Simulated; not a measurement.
# C₂H₆F₄O₂W: one molecule under many settings

How do the results and run time of C₂H₆F₄O₂W respond when the settings are drawn wide?

The runs use an electronic-structure code, Gaussian basis; the settings change from run to run.

## (1) The molecule

An earlier PBE0-D4 in a triple-zeta def2 set relaxation fixed the geometry. W takes a core potential in def2 sets; no spin-orbit term is included.

SMILES `C[O][W]([F])([F])([F])([F])[O]C`, 15 atoms, charge 0, spin multiplicity 1.

Atoms are counted from 1 here; the program's logs count them from 0.

Bond lengths: C1–O2 1.400 Å, C1–H10 1.093 Å, C1–H11 1.092 Å, C1–H12 1.093 Å, O2–W3 1.835 Å, W3–F4 1.873 Å, W3–F5 1.872 Å, W3–F6 1.867 Å, W3–F7 1.862 Å, W3–O8 1.827 Å, O8–C9 1.398 Å, C9–H13 1.094 Å, C9–H14 1.093 Å, C9–H15 1.091 Å. Angles: O2–C1–H10 109.5°, O2–C1–H11 109.0°, O2–C1–H12 109.0°, H10–C1–H11 110.1°, H10–C1–H12 109.8°, H11–C1–H12 109.5°, C1–O2–W3 142.4°, O2–W3–F4 94.3°, O2–W3–F5 86.5°, O2–W3–F6 170.8°, O2–W3–F7 90.6°, O2–W3–O8 96.6°, F4–W3–F5 86.3°, F4–W3–F6 88.5°, F4–W3–F7 174.7°, F4–W3–O8 87.0°, F5–W3–F6 85.0°, F5–W3–F7 92.1° and more.

Coordinates:

```xyz
15
charge 0, multiplicity 1
C     2.1117   -0.7058   -1.6215
O     1.0878   -0.4788   -0.6948
W    -0.1155    0.7907   -0.1414
F    -1.5482    0.0487   -1.0922
F     0.2988    1.7060   -1.7207
F    -1.1948    2.2661    0.2361
F     1.2227    1.6767    0.8035
O    -0.7339   -0.1245    1.3138
C    -1.8490   -0.6249    1.9920
H     2.0397    0.0257   -2.4310
H     2.0114   -1.7169   -2.0203
H     3.0765   -0.6064   -1.1185
H    -2.5700   -1.0037    1.2624
H    -2.3053    0.1777    2.5764
H    -1.5319   -1.4304    2.6562
```

## (2) RPBE/x2c-TZVPPall

This run has charge +1, multiplicity 2, restricted open-shell orbitals, D4 dispersion.

Contents of in.yaml:

```yaml
crystal:
  periodic: [false, false, false]
  atoms:
    - {symbol: C, position_ang: [2.111711, -0.705811, -1.621530]}
    - {symbol: O, position_ang: [1.087784, -0.478839, -0.694760]}
    - {symbol: W, position_ang: [-0.115528, 0.790700, -0.141354]}
    - {symbol: F, position_ang: [-1.548176, 0.048679, -1.092249]}
    - {symbol: F, position_ang: [0.298806, 1.706008, -1.720725]}
    - {symbol: F, position_ang: [-1.194838, 2.266076, 0.236105]}
    - {symbol: F, position_ang: [1.222732, 1.676714, 0.803494]}
    - {symbol: O, position_ang: [-0.733862, -0.124485, 1.313798]}
    - {symbol: C, position_ang: [-1.848980, -0.624859, 1.992018]}
    - {symbol: H, position_ang: [2.039722, 0.025662, -2.431036]}
    - {symbol: H, position_ang: [2.011406, -1.716902, -2.020344]}
    - {symbol: H, position_ang: [3.076463, -0.606397, -1.118455]}
    - {symbol: H, position_ang: [-2.570040, -1.003750, 1.262363]}
    - {symbol: H, position_ang: [-2.305309, 0.177662, 2.576444]}
    - {symbol: H, position_ang: [-1.531892, -1.430447, 2.656221]}
basis:
  gaussian: {orbitals: x2c-TZVPPall}
total_charge: 1
magnetization: {spin_polarized: false, initial_magnetization: 1}
hamiltonian: {xc: {name: RPBE}, dispersion: d4}
output: {forces: true}
```

Launch:

```
> dft run in.yaml --threads 5 --pin off --events-out ev --progress --plain --max-ram 66560MiB --backend cuda --devices 0, --max-vram 37GiB
```

What it wrote (excerpt; [...] marks lines left out):

```text
Functional definition: RPBE
  name "RPBE"
  cite "Hammer, Hansen & Nørskov, Phys. Rev. B 59, 7413 (1999) doi:10.1103/PhysRevB.59.7413"
  cite "Perdew, Burke & Ernzerhof, Phys. Rev. Lett. 77, 3865 (1996) doi:10.1103/PhysRevLett.77.3865"
[...]
2431 factors; their error is unknown
[...]
mean field -456511.20716543 eV, -16776.4774289197 hartree, gradient 3.7e-6 eV, S^2 0.750000; 10 other end points of the search recorded, 0 dependent functions left out
[...]
reference -456511.20724048 eV, -16776.4774316776 hartree; 72, 71 occupied and 357, 358 virtual orbitals, 2431 factors
Total energy: -456512.31240527 eV, -16776.5180457344 hartree
Relativity: scalar
Atom 0 at     2.111711    -0.705811    -1.621530 Å, force     0.372733    -1.153224     0.906223 eV/Å
Atom 1 at     1.087784    -0.478839    -0.694760 Å, force     1.108785    -0.933063    -1.147101 eV/Å
Atom 2 at    -0.115528     0.790700    -0.141354 Å, force    -0.744160     3.323977    -1.388819 eV/Å
Atom 3 at    -1.548176     0.048679    -1.092249 Å, force    -0.060300    -0.268194     0.014192 eV/Å
Atom 4 at     0.298806     1.706008    -1.720725 Å, force     0.117232    -0.123328    -0.031747 eV/Å
Atom 5 at    -1.194838     2.266076     0.236105 Å, force    -0.070238    -0.085140     0.151828 eV/Å
Atom 6 at     1.222732     1.676714     0.803494 Å, force     0.104132    -0.150220     0.154184 eV/Å
Atom 7 at    -0.733862    -0.124485     1.313798 Å, force    -0.781671    -0.845276     2.108000 eV/Å
Atom 8 at    -1.848980    -0.624859     1.992018 Å, force     0.209125    -0.978439    -0.834664 eV/Å
Atom 9 at     2.039722     0.025662    -2.431036 Å, force    -0.135551     0.476588    -0.428052 eV/Å
Atom 10 at     2.011406    -1.716902    -2.020344 Å, force    -0.204196    -0.209323    -0.344311 eV/Å
Atom 11 at     3.076463    -0.606397    -1.118455 Å, force     0.319978     0.327414     0.090082 eV/Å
Atom 12 at    -2.570040    -1.003750     1.262363 Å, force    -0.297961     0.118294    -0.202263 eV/Å
Atom 13 at    -2.305309     0.177662     2.576444 Å, force    -0.131421     0.557734     0.434127 eV/Å
Atom 14 at    -1.531892    -1.430447     2.656221 Å, force     0.193514    -0.057802     0.518322 eV/Å
Dipole moment:     0.254714    -1.371242     0.438926 e Å
```

Wall time 43 s (1 × H100 (card shared with other runs) with 5 threads of AMD EPYC 7R13, shared host); peak host memory 1.1 GiB.

Largest force 3.679 eV/Å.

## (3) wB97X/def2-mTZVPP

This run has relativity set to scalar.

Edit in.yaml of step 2 so:

```diff
@@ -19,6 +19,3 @@
 basis:
-  gaussian: {orbitals: x2c-TZVPPall}
-total_charge: 1
-magnetization: {spin_polarized: false, initial_magnetization: 1}
-hamiltonian: {xc: {name: RPBE}, dispersion: d4}
-output: {forces: true}
+  gaussian: {orbitals: def2-mTZVPP}
+hamiltonian: {xc: {name: wB97X}, pseudopotentials: {relativity: scalar}}
```

Launch:

```
> dft run in.yaml --threads 5 --pin off --events-out ev --progress --plain --max-ram 66560MiB --backend cpu
```

What it wrote (excerpt; [...] marks lines left out):

```text
Functional definition: wB97X
  name "wB97X"
  cite "Chai & Head-Gordon, J. Chem. Phys. 128, 084106 (2008) doi:10.1063/1.2834918"
  cite "Becke, J. Chem. Phys. 107, 8554 (1997) doi:10.1063/1.475007"
[...]
  # The coefficients of nought are those of the uniform gas.
[...]
      + exact_x_lr(omega)
[...]
      + integral(e_c_pw_opposite_spin*poly(b97_u_opposite, 1, cos1, cos2, cos3, cos4))
1988 factors; their error is unknown
550 factors; integrals over basis functions are off by at most 6.2e-6 eV
[...]
mean field -18981.14166922 eV, -697.5440904641 hartree, gradient 3.3e-5 eV, S^2 0.000000; 0 other end points of the search recorded, 0 dependent functions left out
reference -18981.14163379 eV, -697.5440891618 hartree; 42, 42 occupied and 206, 206 virtual orbitals, 1988 factors
Total energy: -18981.14163379 eV, -697.5440891618 hartree
Relativity: scalar
```

It took 13 s on 5 threads of AMD EPYC 7R13, shared host; peak memory 1.1 GiB.

## (4) PBE-QIDH/ANO-RCC-VTZP

Set apart from the defaults: charge +1, multiplicity 2, finite nuclei, the search for lower states set to full.

Edit in.yaml of step 3 so:

```diff
@@ -19,3 +19,7 @@
 basis:
-  gaussian: {orbitals: def2-mTZVPP}
-hamiltonian: {xc: {name: wB97X}, pseudopotentials: {relativity: scalar}}
+  gaussian: {orbitals: ANO-RCC-VTZP, nuclear_model: gaussian}
+total_charge: 1
+magnetization: {spin_polarized: true, initial_magnetization: 1}
+hamiltonian: {xc: {name: PBE-QIDH}}
+scf: {lower_state_search: full}
+output: {forces: true}
```

Launch:

```
> dft run in.yaml --threads 5 --pin off --events-out ev --progress --plain --max-ram 66560MiB --backend cuda --devices 0, --max-vram 37GiB
```

What it wrote (excerpt; [...] marks lines left out):

```text
Functional definition: PBE-QIDH
  name "PBE-QIDH"
  cite "Brémond, Sancho-García, Pérez-Jiménez & Adamo, J. Chem. Phys. 141, 031101 (2014) doi:10.1063/1.4890314"
  cite "Perdew, Burke & Ernzerhof, Phys. Rev. Lett. 77, 3865 (1996) doi:10.1103/PhysRevLett.77.3865"
[...]
2869 factors; integrals over basis functions are off by at most 1.1e-3 eV
[...]
mean field -456330.67358898 eV, -16769.8429423552 hartree, gradient 9.6e-6 eV, S^2 0.950370; 14 other end points of the search recorded, 0 dependent functions left out
31 core orbitals not correlated: weight in the atoms' cores, before any rotation towards them, 1.000 or more for the frozen orbitals, at most 0.000 for the correlated occupied ones
reference -456330.67361393 eV, -16769.8429432718 hartree; 41, 40 occupied and 356, 357 virtual orbitals, 2869 factors
second order -98.22263022 eV of doubles, -0.00000000 eV of singles
[...]
Atom 5 at    -1.194838     2.266076     0.236105 Å, force     1.024120    -1.554752    -0.233697 eV/Å
Atom 6 at     1.222732     1.676714     0.803494 Å, force    -1.090384    -1.001538    -0.710039 eV/Å
Atom 7 at    -0.733862    -0.124485     1.313798 Å, force    -0.745274    -0.233501     1.244824 eV/Å
Atom 8 at    -1.848980    -0.624859     1.992018 Å, force     0.029984    -1.062001    -1.026241 eV/Å
Atom 9 at     2.039722     0.025662    -2.431036 Å, force    -0.416226     0.329287    -0.112057 eV/Å
Atom 10 at     2.011406    -1.716902    -2.020344 Å, force    -0.222207     0.207118    -0.187637 eV/Å
Atom 11 at     3.076463    -0.606397    -1.118455 Å, force    -0.195889     0.225114    -0.098312 eV/Å
Atom 12 at    -2.570040    -1.003750     1.262363 Å, force     0.138565     0.220870     0.088755 eV/Å
Atom 13 at    -2.305309     0.177662     2.576444 Å, force     0.256219     0.344002     0.177459 eV/Å
Atom 14 at    -1.531892    -1.430447     2.656221 Å, force     0.133181     0.261218     0.213807 eV/Å
Dipole moment:     0.310814    -1.498097     0.469255 e Å
```

Wall time 3.1 min (1 × H100 (card shared with other runs) with 5 threads of AMD EPYC 7R13, shared host); peak host memory 6 GiB.

Largest force 4.434 eV/Å, ⟨S²⟩ 0.950. The spin excess of 0.20 shows a contaminated determinant.

## (5) PBE-QIDH/def2-mTZVP

Options: a grid of angular degree 11, the search for lower states set to off.

Edit in.yaml of step 4 so:

```diff
@@ -19,7 +19,5 @@
 basis:
-  gaussian: {orbitals: ANO-RCC-VTZP, nuclear_model: gaussian}
-total_charge: 1
-magnetization: {spin_polarized: true, initial_magnetization: 1}
+  gaussian: {orbitals: def2-mTZVP, final_grid: {core_spheres: 5, valence_spheres: 4, degree: 11}}
 hamiltonian: {xc: {name: PBE-QIDH}}
-scf: {lower_state_search: full}
+scf: {lower_state_search: off}
 output: {forces: true}
```

Launch:

```
> dft run in.yaml --threads 5 --pin off --events-out ev --progress --plain --max-ram 66560MiB --backend cpu
```

What it wrote (excerpt; [...] marks lines left out):

```text
Functional definition: PBE-QIDH
  name "PBE-QIDH"
  cite "Brémond, Sancho-García, Pérez-Jiménez & Adamo, J. Chem. Phys. 141, 031101 (2014) doi:10.1063/1.4890314"
  cite "Perdew, Burke & Ernzerhof, Phys. Rev. Lett. 77, 3865 (1996) doi:10.1103/PhysRevLett.77.3865"
[...]
1986 factors; integrals over basis functions are off by at most 9.8e-4 eV
[...]
mean field -18924.91838847 eV, -695.4779230057 hartree, gradient 5.1e-6 eV, S^2 0.000000; 0 other end points of the search recorded, 0 dependent functions left out
8 core orbitals not correlated: weight in the atoms' cores, before any rotation towards them, 1.000 or more for the frozen orbitals, at most 0.000 for the correlated occupied ones
reference -18924.91840046 eV, -695.4779234464 hartree; 34, 34 occupied and 174, 174 virtual orbitals, 1986 factors
second order -57.51772299 eV of doubles, -0.00000000 eV of singles
[...]
Atom 6 at     1.222732     1.676714     0.803494 Å, force     0.096086    -0.000594     0.101536 eV/Å
Atom 7 at    -0.733862    -0.124485     1.313798 Å, force     0.161776     0.102828    -0.069319 eV/Å
Atom 8 at    -1.848980    -0.624859     1.992018 Å, force    -0.409107    -0.195482     0.205791 eV/Å
Atom 9 at     2.039722     0.025662    -2.431036 Å, force     0.003517    -0.124105     0.162006 eV/Å
Atom 10 at     2.011406    -1.716902    -2.020344 Å, force    -0.030600     0.186173     0.088514 eV/Å
Atom 11 at     3.076463    -0.606397    -1.118455 Å, force    -0.179272    -0.026034    -0.064325 eV/Å
Atom 12 at    -2.570040    -1.003750     1.262363 Å, force     0.157926     0.061901     0.110214 eV/Å
Atom 13 at    -2.305309     0.177662     2.576444 Å, force     0.106963    -0.116493    -0.113063 eV/Å
Atom 14 at    -1.531892    -1.430447     2.656221 Å, force    -0.007599     0.176096    -0.135737 eV/Å
Dipole moment:     0.187855    -0.948166     0.311346 e Å
Checks for a lower state left out: starts, cluster_reference, orbital_swaps, neighbouring_geometries, increment
```

Run time: 24 s. Hardware: 5 threads of AMD EPYC 7R13, shared host; peak memory 0.87 GiB.

Largest force 0.498 eV/Å, dipole 4.88 D.

## (6) B3LYP5/def2-TZVP

Edit in.yaml of step 5 so:

```diff
@@ -19,5 +19,4 @@
 basis:
-  gaussian: {orbitals: def2-mTZVP, final_grid: {core_spheres: 5, valence_spheres: 4, degree: 11}}
-hamiltonian: {xc: {name: PBE-QIDH}}
-scf: {lower_state_search: off}
+  gaussian: {orbitals: def2-TZVP}
+hamiltonian: {xc: {name: B3LYP5}}
 output: {forces: true}
```

Launch:

```
> dft run in.yaml --threads 5 --pin off --events-out ev --progress --plain --max-ram 66560MiB --backend cuda --devices 0, --max-vram 37GiB
```

What it wrote (excerpt; [...] marks lines left out):

```text
Functional definition: B3LYP5
  name "B3LYP5"
  cite "Stephens, Devlin, Chabalowski & Frisch, J. Phys. Chem. 98, 11623 (1994) doi:10.1021/j100096a001"
  cite "Becke, Phys. Rev. A 38, 3098 (1988) doi:10.1103/PhysRevA.38.3098"
  cite "Lee, Yang & Parr, Phys. Rev. B 37, 785 (1988) doi:10.1103/PhysRevB.37.785"
  cite "Vosko, Wilk & Nusair, Can. J. Phys. 58, 1200 (1980) doi:10.1139/p80-159"
[...]
1943 factors; their error is unknown
[...]
mean field -18966.36717340 eV, -697.0011377570 hartree, gradient 3.3e-5 eV, S^2 0.000000; 0 other end points of the search recorded, 0 dependent functions left out
[...]
reference -18966.36749398 eV, -697.0011495383 hartree; 42, 42 occupied and 282, 282 virtual orbitals, 1943 factors
Total energy: -18966.36749398 eV, -697.0011495383 hartree
Atom 0 at     2.111711    -0.705811    -1.621530 Å, force     0.284608    -0.093656    -0.245023 eV/Å
[...]
Atom 5 at    -1.194838     2.266076     0.236105 Å, force    -0.296467     0.397544     0.106706 eV/Å
Atom 6 at     1.222732     1.676714     0.803494 Å, force     0.365695     0.244806     0.255139 eV/Å
Atom 7 at    -0.733862    -0.124485     1.313798 Å, force     0.070157    -0.143461     0.264968 eV/Å
Atom 8 at    -1.848980    -0.624859     1.992018 Å, force    -0.286163    -0.144078     0.206098 eV/Å
Atom 9 at     2.039722     0.025662    -2.431036 Å, force     0.015409    -0.024440     0.007988 eV/Å
Atom 10 at     2.011406    -1.716902    -2.020344 Å, force     0.015401     0.012091    -0.003483 eV/Å
Atom 11 at     3.076463    -0.606397    -1.118455 Å, force    -0.002711    -0.007731    -0.017922 eV/Å
Atom 12 at    -2.570040    -1.003750     1.262363 Å, force     0.002822    -0.000992     0.025775 eV/Å
Atom 13 at    -2.305309     0.177662     2.576444 Å, force    -0.003196    -0.022735     0.000547 eV/Å
Atom 14 at    -1.531892    -1.430447     2.656221 Å, force    -0.018644     0.008968    -0.002424 eV/Å
Dipole moment:     0.168485    -0.861069     0.281396 e Å
```

It took 11 s on 1 × H100 (card shared with other runs) with 5 threads of AMD EPYC 7R13, shared host; peak host memory 0.96 GiB.

Largest force 0.509 eV/Å, dipole 4.43 D.

(Continued in part 2 of 2.)
